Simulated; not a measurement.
# ZnCu3: a test of stability by relaxation, part 4 of 4

Aim: for ZnCu3, relax the cell and break the symmetry and see whether a relaxation comes back.

DFT PBEsol, scalar-relativistic, plane waves, PAW. The steps go on from the part before.

### Step 7. Single point of the disturbed structure

input.yaml reads:

```yaml
crystal:
  lattice:
    - [2.5311031171, 0.0239664114, -0.0248091935]
    - [-1.2447960375, 2.2321430673, 0.0245680391]
    - [-0.0801785753, 0.045391189, 8.316726934]
  atoms:
    - { symbol: Zn, position: [0.6698318224, 0.3343332579, -0.0004157837] }
    - { symbol: Cu, position: [0.6663034738, 0.3359202474, 0.5002468908] }
    - { symbol: Cu, position: [0.333367204, 0.6602788516, 0.2545896382] }
    - { symbol: Cu, position: [0.3304974998, 0.6694676431, 0.7455792547] }
basis:
  ecutwfc: 420
kpoints:
  mp_grid: { grid: [18, 18, 4] }
hamiltonian:
  xc: pbesol
scf:
  occupations: { method: gaussian, width: 0.15 }
output:
  forces: true
  stress: true
  eigenvalues: true
  write_density: true
  write_potential: true
  elf: true
  volumetric_format: npy
```

Launch:

```
dft run input.yaml --threads 2 --pin off --max-ram 5120MiB --backend cpu --events-out ev --progress --plain --runs-dir out
```

The program printed:

```text
Warning: RAYON_NUM_THREADS=2 ignored (pool sized by the plan → 2); use --threads N
Engine: dft, aarch64-unknown-linux-gnu
Pseudopotentials: kind: paw
Pseudopotential: Zn, paw, valence charge 12, recommended cutoff 420 eV (normal), Zn.paw
Pseudopotential: Cu, paw, valence charge 19, recommended cutoff 420 eV (normal), Cu.paw
Functional definition: PBEsol
  exchange = pbesol_x
  correlation = pbesol_c
Crystal: 4 atoms, lattice volume = 47.230 Å³
Basis set: ecut = 420 eV, 939 PW (Γ), exchange–correlation on 36×36×120 points (8 copies of the dense FFT grid, shifted against one another)
Bands: 42, of which v1, the nominal top of the filled ones, is band 35 counted from 1 (34 counted from 0)
Symmetry: 1 space group operations
Space group: P1 (ITA 1), of the structure as read, at distance tolerance 3.6e-5 Å
k-points: 652 of 1296 (time reversal used)
Non-local potential: Zn, projectors of the file, l = 0: 2, l = 1: 2, l = 2: 3, l = 3: 1
Non-local potential: Cu, projectors of the file, l = 0: 3, l = 1: 2, l = 2: 3, l = 3: 1
PAW form: soft (Blöchl's): semilocal exchange-correlation on the pseudo side does not see the compensation charge
PAW frozen core: Zn, regenerated for the run's functional, and the local potential with it (the file was generated under x = pbe(κ = 0.804, μ = 0.2195149727645171), c = pbe(β = 0.06672455060314922))
PAW frozen core: Cu, regenerated for the run's functional, and the local potential with it (the file was generated under x = pbe(κ = 0.804, μ = 0.2195149727645171), c = pbe(β = 0.06672455060314922))
PAW one-centre angular grid: Zn, 590 points (default); XC on 64 Gauss nodes
PAW one-centre angular grid: Cu, 590 points (default); XC on 64 Gauss nodes
Initial density: superposition of atomic densities (neutral atoms: chi_scale 0, normalization atom), corrected by the library's trained network
Initial wavefunctions: pseudopotential atomic-orbital guess
Functional: x = pbesol(κ = 0.804, μ = 0.12345679012345678), c = pbesol(β = 0.046)
SCF iter   1: F=—  HF=-23047.341663 eV  |F-HF|=—  |Δ(HF+E_count)|=         —  Δρ=1.93e-2  dr2=9.39e-2  ethr=1.77e-3  ⟨swp⟩=5.3  Hψ=94322  notcnv=0  defer=92
preconditioner: auto → Kerker (q_TF=auto, 2.906 Å⁻¹)  [metal: Δε(μ)=0.006 eV  Ē_g=11.402 eV  σ=0.150 eV  W_gap=0.02  n_scr=14 (ndim 8)  ℏωp=36.2 eV  f_vac=0.000  D(μ)=1.38/eV (n_scr^D=6)]
SCF iter   2: F=—  HF=-23047.322457 eV  |F-HF|=—  |Δ(HF+E_count)|=   1.92e-2  Δρ=2.37e-3  dr2=3.29e-3  ethr=1.36e-4  ⟨swp⟩=2.0  Hψ=46123  notcnv=0  defer=1051
SCF iter   3: F=—  HF=-23047.321421 eV  |F-HF|=—  |Δ(HF+E_count)|=   1.04e-3  Δρ=2.28e-3  dr2=2.53e-3  ethr=4.77e-6  ⟨swp⟩=2.3  Hψ=47403  notcnv=0  defer=1051
SCF iter   4: F=—  HF=-23047.320714 eV  |F-HF|=—  |Δ(HF+E_count)|=   7.06e-4  Δρ=3.84e-4  dr2=2.55e-4  ethr=3.66e-6  ⟨swp⟩=2.4  Hψ=37144  notcnv=0  defer=1051
SCF iter   5: F=—  HF=-23047.320750 eV  |F-HF|=—  |Δ(HF+E_count)|=   3.61e-5  Δρ=3.73e-4  dr2=1.41e-4  ethr=3.70e-7  ⟨swp⟩=2.5  Hψ=38972  notcnv=0  defer=1051
SCF iter   6: F=—  HF=-23047.320719 eV  |F-HF|=—  |Δ(HF+E_count)|=   3.09e-5  Δρ=1.10e-4  dr2=2.09e-5  ethr=2.04e-7  ⟨swp⟩=2.0  Hψ=29891  notcnv=0  defer=1051
SCF iter   7: F=—  HF=-23047.320714 eV  |F-HF|=—  |Δ(HF+E_count)|=   5.48e-6  Δρ=4.64e-5  dr2=1.70e-6  ethr=3.03e-8  ⟨swp⟩=2.0  Hψ=40249  notcnv=0  defer=1051
SCF iter   8: F=—  HF=-23047.320714 eV  |F-HF|=—  |Δ(HF+E_count)|=   2.50e-7  Δρ=1.72e-5  dr2=1.79e-7  ethr=2.46e-9  ⟨swp⟩=2.5  Hψ=40493  notcnv=0  defer=1051
SCF iter   9: F=-23047.320714 eV  HF=-23047.320714 eV  |F-HF|=6.86e-8  |Δ(HF+E_count)|=   9.62e-9  Δρ=1.13e-5  dr2=5.71e-8  ethr=1.45e-10  ⟨swp⟩=11.3  Hψ=197306  notcnv=0
SCF 1 converged in 9 iterations: F = -23047.320714 eV  dr2 = 5.71e-8
SCF converged after 9 iterations
Free energy (F): -23047.320714 eV
Harris-Foulkes:  -23047.320714 eV  (|F-HF|=6.86e-8)
Internal energy: -23047.305215 eV  (E = F + TS)
E sigma→0 (E₀):  -23047.312964 eV
Entropy (-TS):   -0.015499 eV (-3.875 meV/atom)
Fermi energy:    16.211881 eV
--- Per-component energies (eV) ---
  E_band       = -1004.980093
  E_kinetic    = 1034.074556
  E_local      = -14486.994512  (includes V_loc(G=0)·N_el)
  E_nonlocal   = 1784.748395
  E_hartree    = 6400.488168
  E_xc         = -405.385034
  E_vxc        = -402.091272  (∫ρ·V_xc dr)
  E_paw        = -6664.807054  (= ΣΔE_a)
  E_vpaw       = -1735.689131  (= ΣTr[D̂ρ^β])
  E_aug_tail   = 0.000391  (compensation charges beyond the density's cutoff)
  E_ewald      = -10710.846086
  E_core_change = 1.415961  (= ΣΔE_core)
  E_smearing   = -0.015499  (= −TS)
  E_closure    = 0.000000  (closes the sum)
  Σ components = -23047.320714   (vs F -23047.320714, Δ=0.00e0)
--- Forces (eV/Å), atoms counted from 1 ---
  atom   1  Zn     0.03138617    -0.05918421     0.03484316
  atom   2  Cu     0.06032614    -0.07940943     0.00604727
  atom   3  Cu    -0.06742154     0.08769950    -0.02187257
  atom   4  Cu    -0.02428406     0.05088514    -0.01903112
  max |Σ_I F_I| component: 1.33e-5 eV/Å
--- Stress (GPa, compression-positive) ---
        2.176812      -1.017538       0.724498
       -1.017538      -1.054764      -0.408843
        0.724498      -0.408843      -0.512175
  P = ⅓ Tr σ = 0.2033 GPa (2.033 kbar)
--- Band table (eV; the first three rows and the last of 652) ---
  k-point 0: bands = ["-96.2618", "-96.2545", "-96.0368", "-53.8182", "-53.8071", "-53.7274", "-53.7261", "-53.7218", "-53.7181", "-53.5680", "-53.5093", "-53.5058", "5.5937", "7.4717", "8.3410", "8.4561", "8.4962", "8.7050", "9.0155", "9.0418", "11.2951", "12.5815", "12.9825", "13.0089", "13.0602", "13.1925", "13.1975", "13.2212", "13.3806", "13.7247", "13.7611", "14.0117", "14.0595", "14.3560", "14.4005", "14.5010", "18.8957", "27.8416", "27.8901", "35.5751", "36.1218", "37.0705"]
  k-point 1: bands = ["-96.2618", "-96.2546", "-96.0368", "-53.8182", "-53.8071", "-53.7274", "-53.7261", "-53.7218", "-53.7181", "-53.5680", "-53.5093", "-53.5058", "5.6599", "7.3034", "7.9748", "8.3411", "8.4963", "9.0155", "9.0417", "9.5746", "11.1814", "12.6215", "12.9757", "13.0189", "13.0632", "13.1904", "13.1940", "13.2298", "13.3784", "13.7183", "13.7526", "13.8963", "14.0149", "14.0635", "14.3573", "14.4021", "19.9088", "24.9379", "31.0172", "35.6054", "36.1500", "37.0191"]
  k-point 2: bands = ["-96.2618", "-96.2545", "-96.0368", "-53.8183", "-53.8071", "-53.7274", "-53.7261", "-53.7218", "-53.7181", "-53.5680", "-53.5093", "-53.5058", "5.7398", "7.0897", "7.8613", "8.3411", "8.4963", "9.0155", "9.0417", "10.3419", "10.8584", "12.7178", "12.9717", "13.0264", "13.1046", "13.1884", "13.2035", "13.2221", "13.2493", "13.3862", "13.7138", "13.7499", "14.0173", "14.0660", "14.3583", "14.4029", "21.5961", "22.7800", "34.0599", "34.6016", "35.6373", "36.1821"]
  k-point 651: bands = ["-96.2518", "-96.2445", "-96.0270", "-53.8155", "-53.8112", "-53.8024", "-53.7936", "-53.7505", "-53.7417", "-53.5934", "-53.5616", "-53.5291", "7.5323", "7.9426", "8.6852", "8.8157", "9.3836", "11.2904", "11.3590", "11.5631", "11.8476", "12.1548", "12.3866", "13.1063", "13.4047", "13.4820", "13.6212", "13.9052", "14.2826", "14.4666", "14.4913", "14.6992", "14.8126", "15.8862", "16.1159", "17.5148", "20.3110", "21.0776", "21.8182", "22.4309", "27.6294", "28.6968"]
```

Wall time 86 s (2 threads of Arm Neoverse V1, shared host); peak memory 1.1 GiB.

Density in a lattice plane of the grid's cell (edges 2.53 and 8.32 Å, at 0.334 of the third edge), which holds Zn and Cu.

Ten even steps from '0' (0.22 e/Å³) to '9' (56.28 e/Å³):
```
00000100
00000000
00000000
00000000
00000000
00000000
00000000
00000000
00000210
00002971
00000210
00000000
00000000
00000000
00000000
00000000
00000000
00000000
00000100
00001640
```
Columns run along the first of these edges and rows up along the second, over one cell in 8 and 20 even steps from the bottom left corner. Atoms in the plane (fractional): Zn at (0.67, 1.00), Cu at (0.67, 0.50).

ELF in the same plane.

Values, 12 rows by 6 columns:
```
0.23 0.31 0.23 0.18 0.13 0.18
0.19 0.17 0.20 0.29 0.32 0.29
0.17 0.20 0.18 0.21 0.29 0.21
0.18 0.16 0.19 0.26 0.29 0.27
0.18 0.26 0.19 0.19 0.22 0.19
0.18 0.22 0.18 0.49 0.90 0.47
0.19 0.26 0.19 0.19 0.22 0.18
0.18 0.16 0.18 0.25 0.29 0.26
0.17 0.20 0.18 0.21 0.29 0.21
0.19 0.17 0.20 0.28 0.32 0.29
0.22 0.31 0.24 0.19 0.14 0.18
0.20 0.27 0.20 0.02 0.00 0.01
```
Columns run along the first of these edges and rows up along the second, over one cell in 6 and 12 even steps from the bottom left corner. Atoms in the plane (fractional): Zn at (0.67, 1.00), Cu at (0.67, 0.50).

Both are smooth fields of the valence electrons: close to the nuclei they are not physical.

### Step 8. Relaxation of the disturbed structure

input.yaml, as its differences from that of step 7:

```diff
@@ -22,5 +22,5 @@
   eigenvalues: true
-  write_density: true
-  write_potential: true
-  elf: true
-  volumetric_format: npy
+relax:
+  adjacent_minimum: "off"
+  f_tol: 0.01
+  max_steps: 80
```

Launch:

```
dft run input.yaml --threads 2 --pin off --max-ram 5120MiB --backend cpu --events-out ev --progress --plain --runs-dir out
```

The program printed, shortened:

```text
Warning: output.stress: scf.convergence.dr2_threshold = 1e-7 eV (the SCF's general default) is looser than the 4e-10 eV advised for a printed stress (1e-10 eV for each atom of the cell: 4). What an SCF threshold leaves in a stress goes as its square root, and in the free energy as the [...]
Warning: RAYON_NUM_THREADS=2 ignored (pool sized by the plan → 2); use --threads N
[...]
[... 3 set-up lines as earlier in the session ...]
[...]
        0.578306      -0.413813      -0.648816
  P = ⅓ Tr σ = 0.1323 GPa (1.323 kbar)
--- Band table (eV; the first three rows and the last of 652) ---
[...]
--- Relaxed structure (4 steps of the walk, 4 accepted, 0 SCFs on fresh bases) ---
  F+E_penalty+E_count = -23047.32601839 eV   max|allowed force component| = 3.466e-3 eV/Å
  atoms:
    - { symbol: Zn, position: [0.6693075644592985, 0.3251499995918252, -2.2010610230546908e-5] }
    - { symbol: Cu, position: [0.6695048851252441, 0.32456283512785616, 0.5000261454194331] }
    - { symbol: Cu, position: [0.329694390405194, 0.6757181829228542, 0.2546033375365151] }
    - { symbol: Cu, position: [0.3314931600102633, 0.6745689823574643, 0.7453925276542823] }
```

Run time: 4.1 min. Hardware: 2 threads of Arm Neoverse V1, shared host; peak memory 1.2 GiB.

Relaxation path:

| step | E - E(step 1) (eV/cell) | largest force component (eV/Å) |
| --- | --- | --- |
| 1 | 0.0000 | 0.0877 |
| 2 | -0.0020 | 0.0695 |
| 3 | -0.0053 | 0.0034 |
| 4 | -0.0053 | 0.0035 |

Step 1 is the start.

### Step 9. Changed: ecutwfc 600 eV, dr2_threshold 1.0e-09

input.yaml reads:

```yaml
crystal:
  lattice:
    - [2.5311031171, 0.0239664114, -0.0248091935]
    - [-1.2447960375, 2.2321430673, 0.0245680391]
    - [-0.0801785753, 0.045391189, 8.316726934]
  atoms:
    - { symbol: Zn, position: [0.6693075645, 0.3251499996, -2.20106e-05] }
    - { symbol: Cu, position: [0.6695048851, 0.3245628351, 0.5000261454] }
    - { symbol: Cu, position: [0.3296943904, 0.6757181829, 0.2546033375] }
    - { symbol: Cu, position: [0.33149316, 0.6745689824, 0.7453925277] }
basis:
  ecutwfc: "600 eV"
kpoints:
  mp_grid: { grid: [18, 18, 4] }
hamiltonian:
  xc: pbesol
scf:
  occupations: { method: gaussian, width: 0.15 }
  convergence: { dr2_threshold: 1.0e-09 }
output:
  forces: true
  eigenvalues: true
  stress: true
```

Launch:

```
dft run input.yaml --threads 2 --pin off --max-ram 5120MiB --backend cpu --events-out ev --progress --plain --runs-dir out
```

The program printed, shortened:

```text
Warning: output.stress: scf.convergence.dr2_threshold = 1e-9 eV is looser than the 4e-10 eV advised for a printed stress (1e-10 eV for each atom of the cell: 4). What an SCF threshold leaves in a stress goes as its square root, and in the free energy as the threshold itself, and one [...]
Warning: RAYON_NUM_THREADS=2 ignored (pool sized by the plan → 2); use --threads N
[...]
[... 3 set-up lines as earlier in the session ...]
[...]
Free energy (F): -23047.336037 eV
[...]
E sigma→0 (E₀):  -23047.328717 eV
Entropy (-TS):   -0.014639 eV (-3.660 meV/atom)
Fermi energy:    16.207190 eV
[...]
--- Forces (eV/Å), atoms counted from 1 ---
  atom   1  Zn     0.00185737    -0.00057530    -0.00059688
  atom   2  Cu    -0.00212431     0.00007999    -0.00190126
  atom   3  Cu    -0.00076653     0.00067283    -0.00073301
  atom   4  Cu     0.00103224    -0.00017554     0.00323001
[...]
--- Stress (GPa, compression-positive) ---
        1.461236      -0.559230       0.576895
       -0.559230      -0.505810      -0.412667
        0.576895      -0.412667      -0.696432
  P = ⅓ Tr σ = 0.0863 GPa (0.863 kbar)
--- Band table (eV; the first three rows and the last of 652) ---
[...]
```

Wall time 2.1 min (2 threads of Arm Neoverse V1, shared host); peak memory 1.6 GiB.

```tsv
run	ending	energy change	pressure (GPa)	gap (eV)	force (eV/Å)	cycles	time
step 8	converged	0	0.1	0.00	0.00	-	4.1 min
variant	converged	-2.5 meV/atom	0.1	0.00	0.00	11	2.1 min
```

Changing the cutoff and convergence setting moves the energy by -2.5 meV/atom. More plane waves (600 against 420 eV) lower the energy, so the reference carries about that much basis error.

### Step 10. Outcome

The summary covers parts 1 to 4. Changes of volume or cell count from the first structure of part 1.

| quantity | value |
| --- | --- |
| relaxed cell | a = 2.565 Å, b = 2.565 Å, c = 8.290 Å, α = 90.00°, β = 90.00°, γ = 120.00° |
| space group (0.01 Å) | P-6m2 (No. 187) |
| volume | 11.81 Å³/atom |
| formation energy (elements from runs with the same settings, not shown) | -0.03 eV/atom |
| cost of the disturbance | 3.1 meV/atom |
| end of the relaxation, from the reference | +1.8 meV/atom |
| final space group | Cm (tolerance 0.05 Å; reference P-6m2) |
| step 5, run with hubbard.sites [{species: Cu, l: d, u_eff: 1.0}], hubbard.double_counting amf, scf.algorithm density_mixing (against step 4) | 0.0 meV/atom |
| step 9, run with ecutwfc 600 eV, dr2_threshold 1.0e-09 (against step 8) | -2.5 meV/atom |

The cell shrank by 1.0 % in volume on relaxing. It ends 1.8 meV/atom above the reference, since the strained cell was held fixed.
